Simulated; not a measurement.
Runs of the program on TaRu. It takes space group Cmmm (No. 65, orthorhombic). The conventional cell has a = 3.308 Å, b = 4.683 Å, c = 4.162 Å, α = 90.00°, β = 90.00°, γ = 90.00°. Ta (site symmetry mmm) is surrounded by 4 Ru at 2.66 Å and 4 Ta at 2.87 Å. Ru (site symmetry mmm) is surrounded by 4 Ta at 2.66 Å and 4 Ru at 2.87 Å. The cell comes from a database or a generator and needn't be the stable form of this composition.

| task | level | spin | cell | k mesh | smearing | points for each segment of the path | gap on the mesh (eV) | pressure (GPa) |
| --- | --- | --- | --- | --- | --- | --- | --- | --- |
| relaxation of cell and atoms | PBE | off | relaxed | 10 × 10 × 7 | fermi-dirac 0.05 eV | - | none | 0.0 |
| band structure | PBE | off | as given | 10 × 10 × 7 | fermi-dirac 0.05 eV | 14 | none | (a) |
| band structure | PBE | SOC, no magnetisation | as given | 7 × 7 × 5 | fermi-dirac 0.05 eV | 14 | none | -0.4 |
| single point | PBE | off | as given | 10 × 10 × 7 | gaussian 0.011 eV | - | none | -0.8 |
| band structure | LDA | off | as given | 10 × 10 × 7 | fermi-dirac 0.05 eV | 14 | none | -14.0 |

Alike in all rows: potentials or basis built-in PAW; cutoff (eV) 420.

Task: Fill in the values left out.

Result: (a) -0.6.

Caveats: spin-orbit coupling is left out, which moves the levels of the heavy elements (some runs); the plane-wave basis is chosen anew once the cell has moved, so the energies of steps on either side of that aren't comparable (some runs); the PAW data sets come from PBE, with cores solved anew for the run's functional, which leaves a small shift of forces and pressure (some runs).

A k mesh can miss the band edges, and rows without SOC leave out spin-orbit coupling on Ru, Ta.

A gap of «none» marks a metal or a gap under the smearing width.

Wall-clock times with 2 atoms in the input: PBE single point, 1.6 s; PBE band structure, 3.2 s; LDA band structure, 4 s; PBE band structure with spin-orbit coupling, 17 s; PBE cell relaxation, 36 s. They ran on 2 threads of Arm Neoverse V2. Launch command: `dft run input.yaml --threads 2 --pin off --max-ram 5632MiB --backend cpu --events-out ev --progress --plain --runs-dir out`. This isn't a like-for-like benchmark. The hosts were shared, and the program was a development build.
